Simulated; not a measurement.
**CH3BrSZn: a short trajectory**

What does CH3BrSZn do in its first 25 fs with a Nosé-Hoover thermostat, with the temperature set to 700 K?

The runs use an electronic-structure code, Gaussian basis; revPBE/6-31G* with D3(BJ) with three-body dispersion.

### 1 The relaxed structure

The structure was relaxed beforehand with PBE0-D4 in a triple-zeta def2 set.

SMILES `C[S][Zn][Br]`, 7 atoms, charge 0, spin multiplicity 1.

Atoms are counted from 1 here; the program's logs count them from 0.

Bond lengths: C1–S2 1.825 Å, C1–H5 1.089 Å, C1–H6 1.089 Å, C1–H7 1.090 Å, S2–Zn3 2.155 Å, Zn3–Br4 2.237 Å. Angles: S2–C1–H5 111.8°, S2–C1–H6 111.8°, S2–C1–H7 105.9°, H5–C1–H6 110.1°, H5–C1–H7 108.5°, H6–C1–H7 108.5°, C1–S2–Zn3 102.1°, S2–Zn3–Br4 179.6°.

### 2 Dynamics

Contents of in.yaml:

```yaml
crystal:
  periodic: [false, false, false]
  atoms:
    - {symbol: C, position_ang: [-0.999185, -0.311353, 0.624576]}
    - {symbol: S, position_ang: [0.565901, -1.188078, 0.290712]}
    - {symbol: Zn, position_ang: [1.642154, 0.248394, -0.902091]}
    - {symbol: Br, position_ang: [2.771337, 1.730055, -2.141382]}
    - {symbol: H, position_ang: [-0.836741, 0.603648, 1.191766]}
    - {symbol: H, position_ang: [-1.543322, -0.091564, -0.292458]}
    - {symbol: H, position_ang: [-1.600153, -0.991102, 1.228877]}
basis:
  gaussian: {orbitals: "6-31G*"}
hamiltonian: {xc: {name: revPBE}, dispersion: d3bjatm}
md: {timestep: 0.5 fs, n_steps: 50, ensemble: nvt_nose_hoover, temperature: 700, initial_velocities: maxwell_boltzmann, seed: 677}
```

The run is started by

```sh
dft run in.yaml --threads 4 --pin off --events-out ev --progress --plain --max-ram 10444MiB
```

Standard output, shortened:

```text
Functional definition: revPBE
  name "revPBE"
  cite "Zhang & Yang, Phys. Rev. Lett. 80, 890 (1998) doi:10.1103/PhysRevLett.80.890"
  cite "Perdew, Burke & Ernzerhof, Phys. Rev. Lett. 77, 3865 (1996) doi:10.1103/PhysRevLett.77.3865"
[...]
1249 factors; their error is unknown
[...]
mean field -130360.52747589 eV, -4790.6610231998 hartree, gradient 8.0e-5 eV, S^2 0.000000; 0 other end points of the search recorded, 0 dependent functions left out
[...]
reference -130360.52752079 eV, -4790.6610248499 hartree; 45, 45 occupied and 66, 66 virtual orbitals, 1249 factors
md step     0: t =     0.00 fs  T =   700.0 K  F+E_penalty+E_count = -130360.92142139 eV  E_kin = 0.452410 eV  conserved = -130360.46901140 eV  (27 SCF iters)
[...]
md step    12: t =     6.00 fs  T =   510.2 K  F+E_penalty+E_count = -130360.79815602 eV  E_kin = 0.329769 eV  conserved = -130360.46857067 eV  (30 SCF iters)
[...]
md step    24: t =    12.00 fs  T =   653.7 K  F+E_penalty+E_count = -130360.89039370 eV  E_kin = 0.422509 eV  conserved = -130360.46903188 eV  (31 SCF iters)
[...]
md step    36: t =    18.00 fs  T =   460.4 K  F+E_penalty+E_count = -130360.76385976 eV  E_kin = 0.297547 eV  conserved = -130360.46887306 eV  (31 SCF iters)
[...]
md step    48: t =    24.00 fs  T =   492.2 K  F+E_penalty+E_count = -130360.78179332 eV  E_kin = 0.318090 eV  conserved = -130360.46832751 eV  (31 SCF iters)
[...]
md step    49: t =    24.50 fs  T =   446.1 K  F+E_penalty+E_count = -130360.75131729 eV  E_kin = 0.288346 eV  conserved = -130360.46781916 eV  (31 SCF iters)
[...]
md step    50: t =    25.00 fs  T =   402.3 K  F+E_penalty+E_count = -130360.72236550 eV  E_kin = 0.260023 eV  conserved = -130360.46739647 eV  (27 SCF iters)
Total energy: -130360.72241154 eV, -4790.6681869528 hartree
Atom 0 at    -1.010172    -0.370126     0.653125 Å, force    -0.576956     0.105170     0.675564 eV/Å
Atom 1 at     0.651197    -1.242244     0.350399 Å, force    -0.527691     0.553705    -0.131538 eV/Å
Atom 2 at     1.522742     0.286145    -0.920565 Å, force     0.572313     0.161962    -0.173633 eV/Å
Atom 3 at     2.837533     1.731571    -2.154828 Å, force    -0.568737    -0.503398     0.438990 eV/Å
Atom 4 at    -0.911858     0.368549     1.542452 Å, force    -0.221230    -1.055382    -1.305783 eV/Å
Atom 5 at    -1.333598     0.168664    -0.279107 Å, force     0.101674    -0.262306     0.727882 eV/Å
Atom 6 at    -1.818920    -1.161935     0.890406 Å, force     1.220627     1.000248    -0.231482 eV/Å
Dipole moment:    -0.518789     0.016838     0.171019 e Å
```

Wall time 35 s (4 threads of INTEL XEON PLATINUM 8581C at 2.10GHz, shared host); peak memory 0.47 GiB.

### 3 Frames and traces

Every 4 steps, with energies from the start:

```tsv
time (fs)	T (K)	potential (meV)	conserved (meV)	C1–H5 (Å)
0.0	700	0.0	0.00	1.089
2.0	572	83.9	1.11	1.142
4.0	420	183.1	1.98	1.153
6.0	510	123.3	0.44	1.108
8.0	448	164.6	1.51	1.052
10.0	526	114.6	1.23	1.057
12.0	654	31.0	-0.02	1.118
14.0	465	155.5	1.73	1.164
16.0	439	172.3	1.32	1.150
18.0	460	157.6	0.14	1.090
20.0	302	262.7	2.46	1.050
22.0	487	141.3	0.19	1.082
24.0	492	139.6	0.68	1.143
```

Positions (Å) and forces (eV/Å) at 25.0 fs:

```xyz
7

C    -1.010   -0.370    0.653   -0.577    0.105    0.676
S     0.651   -1.242    0.350   -0.528    0.554   -0.132
Zn    1.523    0.286   -0.921    0.572    0.162   -0.174
Br    2.838    1.732   -2.155   -0.569   -0.503    0.439
H    -0.912    0.369    1.542   -0.221   -1.055   -1.306
H    -1.334    0.169   -0.279    0.102   -0.262    0.728
H    -1.819   -1.162    0.890    1.221    1.000   -0.231
```

### 4 Summary of results

| quantity | value |
| --- | --- |
| length | 50 steps of 0.5 fs |
| temperature, first and last frame | 700, 402 K |
| temperature, second half | mean 450 K, from 302 to 620 K |
| swing of the potential | 265 meV |
| largest change of the conserved energy | 2.46 meV |
| range of C1–H5 | 1.045 to 1.166 Å |

**Reading.** From 700 K at the start the temperature swings between 302 and 703 K: with 7 atoms it has no steady value yet; energy flows between kinetic and potential parts, and any thermostat adds or takes heat. The conserved energy moves by 2.46 meV, 0.9 % of the potential's swing, so the step is short enough for this stretch. C1–H5 swings most, by 0.12 Å; no bond breaks. A run of 25 fs gives no averages.

Hardware: 4 threads of Intel Xeon Platinum 8581C. The machine was shared, and the program was a development build.
